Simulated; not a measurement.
# La2MgTiO6 (R-3): melt, quench and glass, part 3 of 4

What does a liquid and a glass of the formula of La2MgTiO6 (R-3) look like? Random packing, a short run at 3794 K, a quench and a relaxation.

DFT PBEsol, scalar-relativistic, plane waves, PAW. The steps go on from the part before.

## Step 14: The log goes on: the quenched cell relaxed, volume free

The log, continued:

```text
SCF iter   3: F=—  HF=-20088.753132 eV  |F-HF|=—  |Δ(HF+E_count)|=   1.71e-4  Δρ=4.07e-3  dr2=2.31e-2  ethr=3.94e-5  ⟨swp⟩=2.0  Hψ=85  notcnv=0
SCF iter   4: F=—  HF=-20088.748952 eV  |F-HF|=—  |Δ(HF+E_count)|=   4.18e-3  Δρ=6.86e-4  dr2=6.18e-4  ethr=2.88e-5  ⟨swp⟩=2.0  Hψ=83  notcnv=0
SCF iter   5: F=—  HF=-20088.749169 eV  |F-HF|=—  |Δ(HF+E_count)|=   2.16e-4  Δρ=4.95e-4  dr2=3.63e-4  ethr=7.73e-7  ⟨swp⟩=2.0  Hψ=85  notcnv=0
SCF iter   6: F=—  HF=-20088.749164 eV  |F-HF|=—  |Δ(HF+E_count)|=   4.91e-6  Δρ=1.14e-4  dr2=1.89e-5  ethr=4.54e-7  ⟨swp⟩=2.0  Hψ=68  notcnv=0
SCF iter   7: F=—  HF=-20088.749177 eV  |F-HF|=—  |Δ(HF+E_count)|=   1.31e-5  Δρ=7.50e-5  dr2=7.71e-6  ethr=2.37e-8  ⟨swp⟩=2.0  Hψ=75  notcnv=0
SCF iter   8: F=—  HF=-20088.749178 eV  |F-HF|=—  |Δ(HF+E_count)|=   9.75e-7  Δρ=2.79e-5  dr2=1.10e-6  ethr=9.64e-9  ⟨swp⟩=2.0  Hψ=75  notcnv=0
SCF iter   9: F=-20088.749178 eV  HF=-20088.749178 eV  |F-HF|=1.13e-7  |Δ(HF+E_count)|=   3.35e-7  Δρ=9.57e-6  dr2=1.42e-7  ethr=1.25e-9  ⟨swp⟩=10.0  Hψ=250  notcnv=0
SCF 6 converged in 9 iterations: F = -20088.749178 eV  dr2 = 1.42e-7
relax step   6: F+E_penalty+E_count = -20088.74917816 eV  Δ(F+E_penalty+E_count) = -3.185e-2 eV  max|allowed force component| = 1.878e-1 eV/Å  Δτ_max = 0.1290 Å  P = -0.272 GPa  Ω = 146.255 Å³  energy of the carried Pulay correction = -8.606e-4 eV  fix = [alpha, beta, gamma, b/a, c/a]  reactions: b/a +2.606, c/a -5.300 GPa; alpha -2.754, beta -2.822, gamma +0.276 GPa/rad  (9 SCF iters, dr2 threshold 1.00e-6 eV, accepted)
Crystal: 10 atoms, lattice volume = 146.017 Å³
iter 1 solved again at ethr=3.70e-5 eV; its pass at ethr=3.10e-3 eV (dr2=2.96e-2 eV) is discarded
SCF iter   1: F=—  HF=-20088.760660 eV  |F-HF|=—  |Δ(HF+E_count)|=         —  Δρ=5.15e-3  dr2=2.95e-2  ethr=3.70e-5  ⟨swp⟩=2.0  Hψ=270  notcnv=0
preconditioner: auto → Resta (q_TF=auto, 2.468 Å⁻¹)  ε∞=5.2  [insulator: Δε(μ)=4.103 eV  Ē_g=11.637 eV  σ=0.050 eV  W_gap=1.00  n_scr=32 (ndim 8)  ℏωp=23.8 eV  f_vac=0.053  D(μ)=0.00/eV (n_scr^D=0)  ε∞_Penn≈5.2]
SCF iter   2: F=—  HF=-20088.755967 eV  |F-HF|=—  |Δ(HF+E_count)|=   4.69e-3  Δρ=2.87e-3  dr2=9.43e-3  ethr=3.69e-5  ⟨swp⟩=2.0  Hψ=59  notcnv=0
SCF iter   3: F=—  HF=-20088.755012 eV  |F-HF|=—  |Δ(HF+E_count)|=   9.55e-4  Δρ=1.99e-3  dr2=5.43e-3  ethr=1.18e-5  ⟨swp⟩=2.0  Hψ=76  notcnv=0
SCF iter   4: F=—  HF=-20088.753952 eV  |F-HF|=—  |Δ(HF+E_count)|=   1.06e-3  Δρ=3.05e-4  dr2=1.07e-4  ethr=6.78e-6  ⟨swp⟩=2.0  Hψ=75  notcnv=0
SCF iter   5: F=—  HF=-20088.754052 eV  |F-HF|=—  |Δ(HF+E_count)|=   1.00e-4  Δρ=2.28e-4  dr2=7.67e-5  ethr=1.34e-7  ⟨swp⟩=2.0  Hψ=85  notcnv=0
SCF iter   6: F=—  HF=-20088.754046 eV  |F-HF|=—  |Δ(HF+E_count)|=   6.22e-6  Δρ=6.54e-5  dr2=6.34e-6  ethr=9.59e-8  ⟨swp⟩=2.0  Hψ=77  notcnv=0
SCF iter   7: F=—  HF=-20088.754048 eV  |F-HF|=—  |Δ(HF+E_count)|=   1.64e-6  Δρ=3.27e-5  dr2=1.51e-6  ethr=7.92e-9  ⟨swp⟩=2.0  Hψ=76  notcnv=0
SCF iter   8: F=-20088.754048 eV  HF=-20088.754048 eV  |F-HF|=1.49e-8  |Δ(HF+E_count)|=   4.11e-7  Δρ=1.53e-5  dr2=3.43e-7  ethr=1.25e-9  ⟨swp⟩=12.0  Hψ=263  notcnv=0
SCF 7 converged in 8 iterations: F = -20088.754048 eV  dr2 = 3.43e-7
relax step   7: F+E_penalty+E_count = -20088.75404795 eV  Δ(F+E_penalty+E_count) = -4.870e-3 eV  max|allowed force component| = 2.229e-1 eV/Å  Δτ_max = 0.0782 Å  P = -0.148 GPa  Ω = 146.017 Å³  energy of the carried Pulay correction = -2.265e-4 eV  fix = [alpha, beta, gamma, b/a, c/a]  reactions: b/a +2.486, c/a -5.213 GPa; alpha -2.753, beta -2.634, gamma +1.316 GPa/rad  (8 SCF iters, dr2 threshold 1.00e-6 eV, accepted)
Crystal: 10 atoms, lattice volume = 146.162 Å³
iter 1 solved again at ethr=2.08e-5 eV; its pass at ethr=3.10e-3 eV (dr2=1.66e-2 eV) is discarded
SCF iter   1: F=—  HF=-20088.765270 eV  |F-HF|=—  |Δ(HF+E_count)|=         —  Δρ=4.02e-3  dr2=1.71e-2  ethr=2.08e-5  ⟨swp⟩=2.0  Hψ=259  notcnv=0
preconditioner: auto → Resta (q_TF=auto, 2.468 Å⁻¹)  ε∞=5.2  [insulator: Δε(μ)=4.016 eV  Ē_g=11.645 eV  σ=0.050 eV  W_gap=1.00  n_scr=32 (ndim 8)  ℏωp=23.8 eV  f_vac=0.057  D(μ)=0.00/eV (n_scr^D=0)  ε∞_Penn≈5.2]
SCF iter   2: F=—  HF=-20088.762837 eV  |F-HF|=—  |Δ(HF+E_count)|=   2.43e-3  Δρ=2.20e-3  dr2=5.05e-3  ethr=2.08e-5  ⟨swp⟩=2.0  Hψ=73  notcnv=0
SCF iter   3: F=—  HF=-20088.762371 eV  |F-HF|=—  |Δ(HF+E_count)|=   4.66e-4  Δρ=1.33e-3  dr2=2.50e-3  ethr=6.31e-6  ⟨swp⟩=2.0  Hψ=80  notcnv=0
SCF iter   4: F=—  HF=-20088.761900 eV  |F-HF|=—  |Δ(HF+E_count)|=   4.71e-4  Δρ=2.30e-4  dr2=6.86e-5  ethr=3.12e-6  ⟨swp⟩=2.0  Hψ=68  notcnv=0
SCF iter   5: F=—  HF=-20088.761921 eV  |F-HF|=—  |Δ(HF+E_count)|=   2.09e-5  Δρ=1.53e-4  dr2=3.43e-5  ethr=8.58e-8  ⟨swp⟩=2.0  Hψ=82  notcnv=0
SCF iter   6: F=—  HF=-20088.761923 eV  |F-HF|=—  |Δ(HF+E_count)|=   2.46e-6  Δρ=7.22e-5  dr2=7.01e-6  ethr=4.29e-8  ⟨swp⟩=2.0  Hψ=83  notcnv=0
SCF iter   7: F=-20088.761924 eV  HF=-20088.761924 eV  |F-HF|=4.68e-7  |Δ(HF+E_count)|=   6.65e-7  Δρ=1.82e-5  dr2=5.57e-7  ethr=1.25e-9  ⟨swp⟩=12.0  Hψ=298  notcnv=0
SCF 8 converged in 7 iterations: F = -20088.761924 eV  dr2 = 5.57e-7
relax step   8: F+E_penalty+E_count = -20088.76192435 eV  Δ(F+E_penalty+E_count) = -7.876e-3 eV  max|allowed force component| = 7.377e-2 eV/Å  Δτ_max = 0.0627 Å  P = +0.022 GPa  Ω = 146.162 Å³  energy of the carried Pulay correction = -6.134e-4 eV  fix = [alpha, beta, gamma, b/a, c/a]  reactions: b/a +2.458, c/a -4.915 GPa; alpha -2.291, beta -2.276, gamma +1.822 GPa/rad  (7 SCF iters, dr2 threshold 1.00e-6 eV, accepted)
Crystal: 10 atoms, lattice volume = 146.073 Å³
iter 1 solved again at ethr=1.64e-6 eV; its pass at ethr=3.10e-3 eV (dr2=1.31e-3 eV) is discarded
SCF iter   1: F=—  HF=-20088.763413 eV  |F-HF|=—  |Δ(HF+E_count)|=         —  Δρ=1.18e-3  dr2=1.32e-3  ethr=1.64e-6  ⟨swp⟩=3.0  Hψ=232  notcnv=0
preconditioner: auto → Resta (q_TF=auto, 2.468 Å⁻¹)  ε∞=5.2  [insulator: Δε(μ)=4.008 eV  Ē_g=11.645 eV  σ=0.050 eV  W_gap=1.00  n_scr=32 (ndim 8)  ℏωp=23.8 eV  f_vac=0.055  D(μ)=0.00/eV (n_scr^D=0)  ε∞_Penn≈5.2]
SCF iter   2: F=—  HF=-20088.763273 eV  |F-HF|=—  |Δ(HF+E_count)|=   1.41e-4  Δρ=6.61e-4  dr2=4.09e-4  ethr=1.64e-6  ⟨swp⟩=2.0  Hψ=61  notcnv=0
SCF iter   3: F=—  HF=-20088.763257 eV  |F-HF|=—  |Δ(HF+E_count)|=   1.55e-5  Δρ=3.85e-4  dr2=2.19e-4  ethr=5.11e-7  ⟨swp⟩=2.0  Hψ=77  notcnv=0
SCF iter   4: F=—  HF=-20088.763227 eV  |F-HF|=—  |Δ(HF+E_count)|=   3.05e-5  Δρ=8.85e-5  dr2=1.12e-5  ethr=2.74e-7  ⟨swp⟩=2.0  Hψ=67  notcnv=0
SCF iter   5: F=—  HF=-20088.763226 eV  |F-HF|=—  |Δ(HF+E_count)|=   2.77e-7  Δρ=4.79e-5  dr2=2.77e-6  ethr=1.40e-8  ⟨swp⟩=2.0  Hψ=85  notcnv=0
SCF iter   6: F=—  HF=-20088.763227 eV  |F-HF|=—  |Δ(HF+E_count)|=   3.98e-7  Δρ=1.76e-5  dr2=3.98e-7  ethr=3.46e-9  ⟨swp⟩=2.0  Hψ=68  notcnv=0
SCF iter   7: F=-20088.763227 eV  HF=-20088.763227 eV  |F-HF|=9.16e-9  |Δ(HF+E_count)|=   1.34e-7  Δρ=6.86e-6  dr2=6.86e-8  ethr=4.25e-10  ⟨swp⟩=9.0  Hψ=219  notcnv=0
SCF 9 converged in 7 iterations: F = -20088.763227 eV  dr2 = 6.86e-8
relax step   9: F+E_penalty+E_count = -20088.76322689 eV  Δ(F+E_penalty+E_count) = -1.303e-3 eV  max|allowed force component| = 1.739e-2 eV/Å  Δτ_max = 0.0136 Å  P = -0.035 GPa  Ω = 146.073 Å³  energy of the carried Pulay correction = -3.745e-4 eV  fix = [alpha, beta, gamma, b/a, c/a]  reactions: b/a +2.540, c/a -5.077 GPa; alpha -2.376, beta -2.379, gamma +1.720 GPa/rad  (7 SCF iters, dr2 threshold 3.40e-7 eV, accepted)
Initial wavefunctions: pseudopotential atomic-orbital guess (no wavefunctions were taken with the density)
iter 1 solved again at ethr=1.57e-7 eV; its pass at ethr=3.10e-3 eV (dr2=1.26e-4 eV) is discarded
SCF iter   1: F=—  HF=-20088.763209 eV  |F-HF|=—  |Δ(HF+E_count)|=         —  Δρ=7.30e-6  dr2=6.71e-8  ethr=1.57e-7  ⟨swp⟩=4.0  Hψ=376  notcnv=0
eigensolver tolerance schedule: the retry pair's looser diagonalisation over-reported the residual by 1876.33 of it (diagonalisation noise at 0.11 of the residual, at the tolerance the schedule requests for it); recorded, not acted on — ethr = c·dr2/N_el stays at c = 1.0e-1
preconditioner: auto → Resta (q_TF=auto, 2.468 Å⁻¹)  ε∞=5.2  [insulator: Δε(μ)=4.013 eV  Ē_g=11.647 eV  σ=0.050 eV  W_gap=1.00  n_scr=32 (ndim 8)  ℏωp=23.8 eV  f_vac=0.056  D(μ)=0.00/eV (n_scr^D=0)  ε∞_Penn≈5.2]
SCF iter   2: F=—  HF=-20088.763227 eV  |F-HF|=—  |Δ(HF+E_count)|=   1.83e-5  Δρ=3.44e-6  dr2=2.03e-8  ethr=8.38e-11  ⟨swp⟩=3.0  Hψ=96  notcnv=0
SCF iter   3: F=—  HF=-20088.763227 eV  |F-HF|=—  |Δ(HF+E_count)|=   6.80e-9  Δρ=2.13e-6  dr2=9.24e-9  ethr=2.54e-11  ⟨swp⟩=2.0  Hψ=63  notcnv=0
SCF iter   4: F=—  HF=-20088.763227 eV  |F-HF|=—  |Δ(HF+E_count)|=   7.65e-9  Δρ=1.86e-6  dr2=5.16e-9  ethr=1.16e-11  ⟨swp⟩=2.0  Hψ=77  notcnv=0
SCF iter   5: F=-20088.763227 eV  HF=-20088.763227 eV  |F-HF|=4.37e-11  |Δ(HF+E_count)|=  3.42e-10  Δρ=6.40e-7  dr2=2.95e-10  ethr=4.50e-12  ⟨swp⟩=10.0  Hψ=209  notcnv=0
SCF 10 converged in 5 iterations: F = -20088.763227 eV  dr2 = 2.95e-10
relax step  10: F+E_penalty+E_count = -20088.76322692 eV  Δ(F+E_penalty+E_count) = -2.911e-8 eV  max|allowed force component| = 1.738e-2 eV/Å  Δτ_max = 0.0000 Å  P = -0.035 GPa  Ω = 146.073 Å³  fix = [alpha, beta, gamma, b/a, c/a]  reactions: b/a +2.546, c/a -5.088 GPa; alpha -2.374, beta -2.377, gamma +1.725 GPa/rad  stress off target by 3.48e-2 GPa on what of the cell is left free  SCF on the basis re-selected at this cell (its energy is not comparable with the rows above)  (5 SCF iters)
basis re-selected at this cell: Δ(F+E_penalty+E_count) = -2.911e-8 eV, ΔP = -0.000 GPa vs the last step (what re-selecting the basis moved, of the pressure what is left beyond the Pulay correction that the steps carried, after the strain that the cell walked since its last selection, with what the two solves' SCF thresholds leave and, on support functions, any second-order correction that the steps lacked; it is no measure of the basis error at this ecutwfc). This SCF's stress stands 3.48e-2 GPa from its target on what of the cell is left free (relax.cell.stress_tol is 3.00e-1 GPa) and its largest allowed force component is 1.74e-2 eV/Å (relax.f_tol is 5.00e-2 eV/Å): within both
SCF converged after 5 iterations
Free energy (F): -20088.763227 eV
Harris-Foulkes:  -20088.763227 eV  (|F-HF|=4.37e-11)
Internal energy: -20088.763227 eV  (E = F + TS)
E sigma→0 (E₀):  -20088.763227 eV
Fermi energy:    9.866862 eV
--- Per-component energies (eV) ---
  E_band       = -588.467173
  E_kinetic    = 1792.267697
  E_local      = -5892.401456  (includes V_loc(G=0)·N_el)
  E_nonlocal   = 587.826582
  E_hartree    = 2242.707363
  E_xc         = -844.160004
  E_vxc        = -1020.647905  (∫ρ·V_xc dr)
  E_paw        = -12875.748175  (= ΣΔE_a)
  E_vpaw       = -540.941662  (= ΣTr[D̂ρ^β])
  E_aug_tail   = 0.014842  (compensation charges beyond the density's cutoff)
  E_ewald      = -5100.019069
  E_core_change = 0.748993  (= ΣΔE_core)
  E_smearing   = -0.000000  (= −TS)
  E_closure    = 0.000000  (closes the sum)
  Σ components = -20088.763227   (vs F -20088.763227, Δ=0.00e0)
--- Forces (eV/Å), atoms counted from 1 ---
  atom   1  La    -0.00714063    -0.00319134     0.00087994
  atom   2  La    -0.00459129    -0.00648639     0.00070907
  atom   3  Mg     0.00395208     0.00094860     0.00033795
  atom   4  O      0.00396372     0.00532227    -0.00590971
  atom   5  O     -0.00326599     0.00268483     0.00802376
  atom   6  O      0.00814162     0.00454639     0.00915743
  atom   7  O     -0.00979973    -0.00889554     0.00458261
  atom   8  O      0.00389641    -0.00099624     0.00760223
  atom   9  O      0.00736491     0.00710580    -0.01738151
  atom  10  Ti    -0.00252643    -0.00104343    -0.00798896
  max |Σ_I F_I| component: 1.28e-5 eV/Å
--- Stress (GPa, compression-positive) ---
        2.507247      -1.724831       2.376685
       -1.724831       2.510730       2.374093
        2.376685       2.374092      -5.122403
  P = ⅓ Tr σ = -0.0348 GPa (-0.348 kbar)
--- Band table (eV) ---
  k-point 0: bands = ["-64.5016", "-47.3924", "-31.5040", "-31.4310", "-31.4266", "-23.9476", "-23.8794", "-23.8205", "-21.9688", "-21.7479", "-9.5649", "-9.5365", "-8.7932", "-7.9346", "-7.9168", "-7.5382", "-5.8547", "-5.5170", "-5.3195", "-5.0936", "-4.4842", "-4.1166", "3.5211", "4.4476", "4.4789", "4.5502", "4.8184", "5.1698", "5.6505", "5.7371", "5.8728", "6.6533", "6.6996", "6.7739", "7.0069", "7.3701", "7.3816", "7.3940", "7.6702", "7.8602", "11.8735", "11.9694", "12.0732", "12.4313", "12.4693", "12.8669", "12.8672", "12.9820", "13.0313", "13.0323"]
--- Relaxed structure (9 steps of the walk, 9 accepted, 1 SCFs on fresh bases) ---
  F+E_penalty+E_count = -20088.76322692 eV   max|allowed force component| = 1.738e-2 eV/Å   (the final SCF, on the basis selected at the relaxed cell)
  cell:  # Å, volume = 146.0728 Å³
    - [5.266512740188111, 3.0719265378550275e-111, -8.177421493196127e-113]
    - [3.0719265378550275e-111, 5.266512740188111, 2.2256671308033213e-111]
    - [-8.177421493196127e-113, 2.2256671308033213e-111, 5.266512740188111]
  atoms:
    - { symbol: La, position: [0.5399291400105405, 0.9172340651619993, 0.20620267864234776] }
    - { symbol: La, position: [0.0528246690178109, 0.40432135743224606, 0.20621295275433207] }
    - { symbol: Mg, position: [0.5216931964510244, 0.38616096663375704, 0.6297632463524244] }
    - { symbol: O, position: [0.45371371393204185, 0.31808307496080124, 0.9890304114521428] }
    - { symbol: O, position: [0.2831080098675482, 0.6533687918723335, 0.5005229454620269] }
    - { symbol: O, position: [0.7997060229210302, 0.6641449501459721, 0.4492593903164586] }
    - { symbol: O, position: [0.2603223877225033, 0.12473288174396398, 0.46439485871313735] }
    - { symbol: O, position: [0.7889328601226339, 0.1474883148242661, 0.5006176466748292] }
    - { symbol: O, position: [-0.006717418924897983, 0.8576182963411804, 0.9540407358099298] }
    - { symbol: Ti, position: [0.024806703079764493, 0.88920349648348, 0.6166062580223708] }
```

Wall time 6.1 s (8 threads of Arm Neoverse V1, shared host); peak memory 0.41 GiB.

The steps of the relaxation:

```csv
step,energy from step 1 (eV/cell),largest force component (eV/Å),pressure (GPa),volume (Å³)
1,0.0000,2.1512,-2.60,145.93
2,-0.6827,1.0542,-1.52,146.86
3,-0.9161,0.4568,-0.08,144.59
4,-1.0082,0.3256,1.12,143.94
5,-1.0411,0.3140,0.36,144.47
6,-1.0729,0.1878,-0.27,146.25
7,-1.0778,0.2229,-0.15,146.02
8,-1.0857,0.0738,0.02,146.16
9,-1.0870,0.0174,-0.03,146.07
10,-1.0870,0.0174,-0.03,146.07
```

Step 1 is the start. Step 10 repeats the geometry before on a plane-wave basis chosen anew for that cell, so the energy can jump there without any move; the table keeps such jumps.

| input's cell | before | after | change |
| --- | --- | --- | --- |
| a (Å) | 5.265 | 5.267 | +0.0 % |
| b (Å) | 5.265 | 5.267 | +0.0 % |
| c (Å) | 5.265 | 5.267 | +0.0 % |
| volume (Å³/atom) | 14.59 | 14.61 | +0.1 % |

Largest move: O6, 0.67 Å, apart from the change of the cell.

(Part 3 of 4 ends here.)
